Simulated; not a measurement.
# Al3Cu2: random packings, part 2 of 4

The task, for Al3Cu2: throw the atoms together at random, relax, and see how far above the crystal the cells end.

DFT PBE, scalar-relativistic, plane waves, PAW. Earlier steps stand in the parts before.

## 6. The output, continued: atoms packed at random at 1.00 times the crystal's volume

The log, continued:

```text
relax step  18: F+E_penalty+E_count = -44591.08614843 eV  Δ(F+E_penalty+E_count) = +1.954e-4 eV  max|allowed force component| = 4.879e-2 eV/Å  Δτ_max = 0.0328 Å  P = -0.007 GPa  Ω = 216.989 Å³  energy of the carried Pulay correction = +3.366e-3 eV  (8 SCF iters, dr2 threshold 1.69e-7 eV, rejected (line search))
relax step  19: F+E_penalty+E_count = -44591.08733183 eV  Δ(F+E_penalty+E_count) = -9.880e-4 eV  max|allowed force component| = 2.153e-3 eV/Å  Δτ_max = 0.0129 Å  P = -0.010 GPa  Ω = 216.906 Å³  energy of the carried Pulay correction = +3.403e-3 eV  (8 SCF iters, accepted)
Basis set: ecut = 420 eV, 4225 PW (Γ), exchange–correlation on 90×80×90 points (8 copies of the dense FFT grid, shifted against one another)
Initial wavefunctions: pseudopotential atomic-orbital guess (no wavefunctions were taken with the density)
iter 1 solved again at ethr=8.95e-7 eV; its pass at ethr=3.10e-3 eV (dr2=1.26e-3 eV) is discarded
SCF iter   1: F=—  HF=-44591.088757 eV  |F-HF|=—  |Δ(HF+E_count)|=         —  Δρ=1.17e-3  dr2=8.25e-5  ethr=8.95e-7  ⟨swp⟩=2.8  Hψ=2157  notcnv=0
preconditioner: auto → Kerker (q_TF=auto, 2.539 Å⁻¹)  [metal: Δε(μ)=0.087 eV  Ē_g=6.859 eV  σ=0.100 eV  W_gap=0.46  n_scr=64 (ndim 8)  ℏωp=24.3 eV  f_vac=0.000  D(μ)=4.68/eV (n_scr^D=24)]
SCF iter   2: F=—  HF=-44591.093802 eV  |F-HF|=—  |Δ(HF+E_count)|=   5.04e-3  Δρ=6.40e-4  dr2=9.30e-5  ethr=5.85e-8  ⟨swp⟩=2.0  Hψ=502  notcnv=0
SCF iter   3: F=—  HF=-44591.095390 eV  |F-HF|=—  |Δ(HF+E_count)|=   1.59e-3  Δρ=1.55e-4  dr2=1.73e-6  ethr=5.85e-8  ⟨swp⟩=2.2  Hψ=516  notcnv=0
SCF iter   4: F=—  HF=-44591.095415 eV  |F-HF|=—  |Δ(HF+E_count)|=   2.52e-5  Δρ=7.34e-6  dr2=8.64e-8  ethr=1.23e-9  ⟨swp⟩=2.0  Hψ=627  notcnv=0
SCF iter   5: F=—  HF=-44591.095416 eV  |F-HF|=—  |Δ(HF+E_count)|=   3.56e-7  Δρ=4.12e-6  dr2=2.02e-8  ethr=6.13e-11  ⟨swp⟩=2.0  Hψ=627  notcnv=0
SCF iter   6: F=—  HF=-44591.095416 eV  |F-HF|=—  |Δ(HF+E_count)|=   1.53e-8  Δρ=5.03e-6  dr2=3.36e-8  ethr=3.83e-12  ⟨swp⟩=4.5  Hψ=1188  notcnv=0
SCF iter   7: F=-44591.095416 eV  HF=-44591.095416 eV  |F-HF|=2.18e-11  |Δ(HF+E_count)|=   7.71e-9  Δρ=5.41e-7  dr2=6.25e-10  ethr=3.83e-12  ⟨swp⟩=2.0  Hψ=1250  notcnv=0
SCF 20 converged in 7 iterations: F = -44591.095416 eV  dr2 = 6.25e-10
relax step  20: F+E_penalty+E_count = -44591.09541553 eV  Δ(F+E_penalty+E_count) = -8.084e-3 eV  max|allowed force component| = 3.266e-3 eV/Å  Δτ_max = 0.0000 Å  P = +0.079 GPa  Ω = 216.906 Å³  stress off target by 2.64e-1 GPa  SCF on the basis re-selected at this cell (its energy is not comparable with the rows above)  (7 SCF iters)
basis re-selected at this cell: Δ(F+E_penalty+E_count) = -8.084e-3 eV, ΔP = +0.089 GPa vs the last step (what re-selecting the basis moved, of the pressure what is left beyond the Pulay correction that the steps carried, after the strain that the cell walked since its last selection, with what the two solves' SCF thresholds leave and, on support functions, any second-order correction that the steps lacked; it is no measure of the basis error at this ecutwfc). The dense FFT grid was sized anew with the basis: this SCF ran on 45×40×45 points, the steps before it on 40×40×45, so part of this shift can come from that change (see relax.cell in the input reference). This SCF's stress stands 2.64e-1 GPa from its target on what of the cell is left free (relax.cell.stress_tol is 3.00e-1 GPa) and its largest allowed force component is 3.27e-3 eV/Å (relax.f_tol is 4.00e-2 eV/Å): within both
SCF converged after 7 iterations
Free energy (F): -44591.095416 eV
Harris-Foulkes:  -44591.095416 eV  (|F-HF|=2.18e-11)
Internal energy: -44591.072013 eV  (E = F + TS)
E sigma→0 (E₀):  -44591.083714 eV
Entropy (-TS):   -0.023402 eV (-1.560 meV/atom)
Fermi energy:    11.068411 eV
--- Per-component energies (eV) ---
  E_band       = -2711.348297
  E_kinetic    = 2005.336584
  E_local      = -36291.466536  (includes V_loc(G=0)·N_el)
  E_nonlocal   = 2421.070720
  E_hartree    = 16420.540692
  E_xc         = -897.559609
  E_vxc        = -957.496433  (∫ρ·V_xc dr)
  E_paw        = -14175.684178  (= ΣΔE_a)
  E_vpaw       = -2729.875616  (= ΣTr[D̂ρ^β])
  E_aug_tail   = 0.001684  (compensation charges beyond the density's cutoff)
  E_ewald      = -14073.311369
  E_smearing   = -0.023402  (= −TS)
  E_closure    = -0.000000  (closes the sum)
  Σ components = -44591.095416   (vs F -44591.095416, Δ=0.00e0)
--- Forces (eV/Å), atoms counted from 1 ---
  atom   1  Al     0.00162381    -0.00013652     0.00116183
  atom   2  Al    -0.00033116     0.00028588     0.00103540
  atom   3  Al    -0.00256901    -0.00326621    -0.00134610
  atom   4  Al     0.00216978     0.00003639     0.00235520
  atom   5  Al    -0.00052270     0.00130632     0.00202270
  atom   6  Al    -0.00020833    -0.00212641    -0.00025547
  atom   7  Al     0.00041548     0.00065991     0.00002859
  atom   8  Al    -0.00030509    -0.00122428    -0.00122068
  atom   9  Al     0.00041933    -0.00244826    -0.00078754
  atom  10  Cu    -0.00104662     0.00031772    -0.00075906
  atom  11  Cu     0.00161578     0.00066558     0.00141597
  atom  12  Cu    -0.00105734     0.00055319    -0.00205437
  atom  13  Cu    -0.00145093     0.00214507     0.00033955
  atom  14  Cu    -0.00105427     0.00107955    -0.00079092
  atom  15  Cu     0.00230126     0.00215144    -0.00114518
  max |Σ_I F_I| component: 6.16e-7 eV/Å
--- Stress (GPa, compression-positive) ---
        0.152375       0.105904       0.061853
        0.105904       0.093100       0.071262
        0.061853       0.071262      -0.007853
  P = ⅓ Tr σ = 0.0792 GPa (0.792 kbar)
--- Band table (eV) ---
  k-point 0: bands = ["-102.3421", "-102.3099", "-102.2779", "-102.2598", "-102.2155", "-102.0583", "-59.7644", "-59.7172", "-59.7102", "-59.6927", "-59.6791", "-59.6748", "-59.6507", "-59.6471", "-59.6442", "-59.6284", "-59.6116", "-59.5843", "-59.5794", "-59.5734", "-59.5209", "-59.4736", "-59.4417", "-59.3600", "0.8102", "2.8377", "3.4764", "3.6414", "4.2058", "4.8630", "5.0971", "5.2819", "5.6155", "5.8702", "6.2183", "6.6884", "6.7642", "6.8256", "6.8667", "6.9450", "7.0196", "7.0747", "7.1109", "7.1604", "7.2016", "7.2563", "7.3144", "7.4254", "7.4794", "7.5320", "7.6085", "7.6488", "7.7086", "7.7404", "7.8166", "7.8522", "7.8977", "7.9657", "8.0237", "8.1224", "8.1730", "8.2308", "8.3122", "8.3825", "8.4439", "9.7931", "10.0903", "10.2682", "10.4617", "11.0252", "11.7329", "11.9648", "12.0944", "12.4200", "12.6890", "13.3449", "13.7575", "14.0922", "14.1707", "14.3727", "14.6024", "14.9245", "15.0099", "15.1930", "15.3224", "15.5095"]
  k-point 1: bands = ["-102.3421", "-102.3099", "-102.2779", "-102.2598", "-102.2155", "-102.0583", "-59.7644", "-59.7172", "-59.7102", "-59.6927", "-59.6791", "-59.6748", "-59.6507", "-59.6476", "-59.6439", "-59.6282", "-59.6116", "-59.5843", "-59.5794", "-59.5734", "-59.5210", "-59.4736", "-59.4417", "-59.3600", "1.1434", "2.4716", "2.8343", "3.2343", "4.1708", "4.8075", "5.7880", "5.8965", "6.0738", "6.1796", "6.3919", "6.5881", "6.6751", "6.7766", "6.8594", "6.9458", "7.0112", "7.0334", "7.0974", "7.1668", "7.2359", "7.2976", "7.3231", "7.4217", "7.5014", "7.5311", "7.6102", "7.6482", "7.7303", "7.7783", "7.8093", "7.9103", "7.9609", "8.0415", "8.0673", "8.2018", "8.3432", "8.5416", "8.6851", "8.8234", "8.9709", "9.0447", "9.3049", "9.5657", "9.9665", "10.1421", "10.4684", "11.5206", "11.5479", "12.4934", "12.7047", "13.1066", "13.7415", "13.8412", "14.0924", "14.4707", "14.5831", "15.0470", "15.4259", "15.5526", "15.9562", "16.4088"]
  k-point 2: bands = ["-102.3421", "-102.3099", "-102.2779", "-102.2598", "-102.2155", "-102.0583", "-59.7644", "-59.7172", "-59.7102", "-59.6927", "-59.6791", "-59.6748", "-59.6507", "-59.6471", "-59.6442", "-59.6284", "-59.6116", "-59.5843", "-59.5794", "-59.5734", "-59.5209", "-59.4736", "-59.4417", "-59.3600", "1.1278", "2.5770", "2.8692", "3.1172", "4.0576", "4.8403", "5.6273", "6.0137", "6.2554", "6.2872", "6.4313", "6.5181", "6.7022", "6.7828", "6.8711", "6.9288", "6.9780", "7.0032", "7.0959", "7.1585", "7.1855", "7.2940", "7.3479", "7.4150", "7.4804", "7.5987", "7.6228", "7.7114", "7.7619", "7.7895", "7.8242", "7.9105", "7.9501", "7.9979", "8.0129", "8.0821", "8.2775", "8.4663", "8.7131", "8.7936", "8.9446", "9.0599", "9.2680", "9.7503", "10.0164", "10.2849", "10.5772", "11.1116", "11.5693", "12.6380", "12.8617", "13.0576", "13.4320", "13.5308", "14.0382", "14.3046", "14.7872", "15.1831", "15.3703", "15.7633", "16.0212", "16.5520"]
  k-point 3: bands = ["-102.3421", "-102.3099", "-102.2779", "-102.2598", "-102.2155", "-102.0583", "-59.7644", "-59.7172", "-59.7102", "-59.6927", "-59.6791", "-59.6748", "-59.6507", "-59.6476", "-59.6439", "-59.6282", "-59.6116", "-59.5843", "-59.5794", "-59.5734", "-59.5210", "-59.4736", "-59.4417", "-59.3600", "0.9312", "2.4923", "3.3775", "3.5974", "3.9048", "5.0659", "5.4120", "5.7869", "5.8367", "5.9963", "6.4564", "6.6247", "6.6939", "6.7894", "6.8418", "6.9303", "6.9923", "7.0771", "7.1165", "7.1571", "7.2413", "7.2894", "7.3161", "7.3284", "7.4548", "7.4883", "7.5865", "7.6294", "7.6655", "7.7278", "7.7786", "7.8437", "7.9196", "7.9718", "8.0569", "8.1089", "8.1981", "8.3138", "8.4230", "8.7050", "8.8322", "9.0150", "9.2967", "9.7141", "10.0525", "10.3143", "11.7853", "12.0744", "12.2407", "12.5356", "12.7138", "13.5517", "13.6064", "13.6914", "14.1065", "14.5099", "14.9755", "15.1414", "15.3305", "15.7427", "15.9512", "16.3781"]
--- Relaxed structure (19 steps of the walk, 17 accepted, 1 SCFs on fresh bases) ---
  F+E_penalty+E_count = -44591.09541553 eV   max|allowed force component| = 3.266e-3 eV/Å   (the final SCF, on the basis selected at the relaxed cell)
  cell:  # Å, volume = 216.9056 Å³
    - [6.288994889956646, 0.18923266578655712, 0.23482293550259853]
    - [0.20917838029362895, 5.869732910616088, 0.7022296268140051]
    - [0.25450987598048086, 0.7690923004483851, 5.981844701297884]
  atoms:
    - { symbol: Al, position: [0.8427732967144563, 0.36110268404841955, 0.07406387605696844] }
    - { symbol: Al, position: [0.643511554086118, 0.902372956670388, 0.4285724307662475] }
    - { symbol: Al, position: [0.37868763678731376, 0.11894909249313394, 0.0920401310569864] }
    - { symbol: Al, position: [0.49257244335420086, 0.36288946732103355, 0.3961547740569968] }
    - { symbol: Al, position: [0.14635746123330312, 0.36736301893386303, 0.725012714326807] }
    - { symbol: Al, position: [0.3065163520364714, -0.09058688572430423, 0.7539061862370985] }
    - { symbol: Al, position: [0.5555355015727826, 0.5164502625825115, 0.769205472446643] }
    - { symbol: Al, position: [-0.03664258139508757, 0.8976195925934191, 0.08518510099251636] }
    - { symbol: Al, position: [0.027065551993897895, 0.11021308823721626, 0.4392067456238419] }
    - { symbol: Cu, position: [0.5868364700318515, 0.7336442671001471, 1.0825502638927609] }
    - { symbol: Cu, position: [0.7024268291091361, 0.11372514085116776, 0.7636801125522122] }
    - { symbol: Cu, position: [0.9182003830167121, 0.7351232363108763, 0.7413665214639167] }
    - { symbol: Cu, position: [0.8752795565765634, 0.5259785070105903, 0.418129525796638] }
    - { symbol: Cu, position: [0.25014041979464047, 0.7383946105574314, 0.407960151167211] }
    - { symbol: Cu, position: [0.22002979128763997, 0.5302758797141084, 0.07374381946315642] }
```

Wall time 3.8 min (2 threads of Intel Xeon at 2.50GHz (Skylake/Cascade Lake), shared host); peak memory 0.55 GiB.

Relaxation path:

| step | energy from step 1 (eV/cell) | largest force component (eV/Å) | pressure (GPa) | volume (Å³) |
| --- | --- | --- | --- | --- |
| 1 | 0.0000 | 3.0229 | 8.62 | 224.73 |
| 2 | -2.2763 | 1.2818 | 2.45 | 231.99 |
| 3 | -3.2872 | 0.7325 | 2.45 | 228.21 |
| 4 | -3.9444 | 0.5427 | 1.46 | 228.52 |
| 5 | -4.4613 | 0.5153 | 0.53 | 228.75 |
| 6 | -4.8057 | 0.3130 | -0.21 | 228.31 |
| 7 | -5.0500 | 0.3162 | -0.19 | 226.13 |
| 8 | -5.2646 | 0.2699 | -0.05 | 223.61 |
| 9 | -5.4764 | 0.3031 | -0.22 | 221.85 |
| 10 | -5.7433 | 0.4861 | -0.25 | 219.39 |
| 11 | -6.0445 | 0.4803 | -0.16 | 216.94 |
| 12 | -6.2464 | 0.4043 | 0.44 | 214.68 |
| 13x | -6.1240 | 0.5305 | 0.54 | 216.18 |
| 14 | -6.3412 | 0.1533 | 0.22 | 215.09 |
| 15 | -6.3807 | 0.0545 | 0.15 | 216.04 |
| 16 | -6.3833 | 0.0451 | 0.03 | 216.75 |
| 17 | -6.3867 | 0.0519 | 0.04 | 216.81 |
| 18x | -6.3865 | 0.0488 | -0.01 | 216.99 |
| 19 | -6.3877 | 0.0022 | -0.01 | 216.91 |
| 20 | -6.3958 | 0.0033 | 0.08 | 216.91 |

Step 1 is the start. Step 20 repeats the geometry before on a plane-wave basis chosen anew for that cell, so the energy can jump there without any move; the table keeps such jumps. 2 steps were tried and not accepted (13, 18; marked x where the table lists them).

| input's cell | before | after | change |
| --- | --- | --- | --- |
| a (Å) | 5.963 | 6.296 | +5.6 % |
| b (Å) | 5.843 | 5.915 | +1.2 % |
| c (Å) | 6.491 | 6.036 | -7.0 % |
| α (°) | 83.78 | 75.79 | -8.00° |
| β (°) | 90.92 | 85.24 | -5.68° |
| γ (°) | 88.72 | 86.01 | -2.71° |
| volume (Å³/atom) | 14.98 | 14.46 | -3.5 % |

Largest move: Cu10, 1.65 Å, apart from the change of the cell.

(Continued in part 3 of 4.)
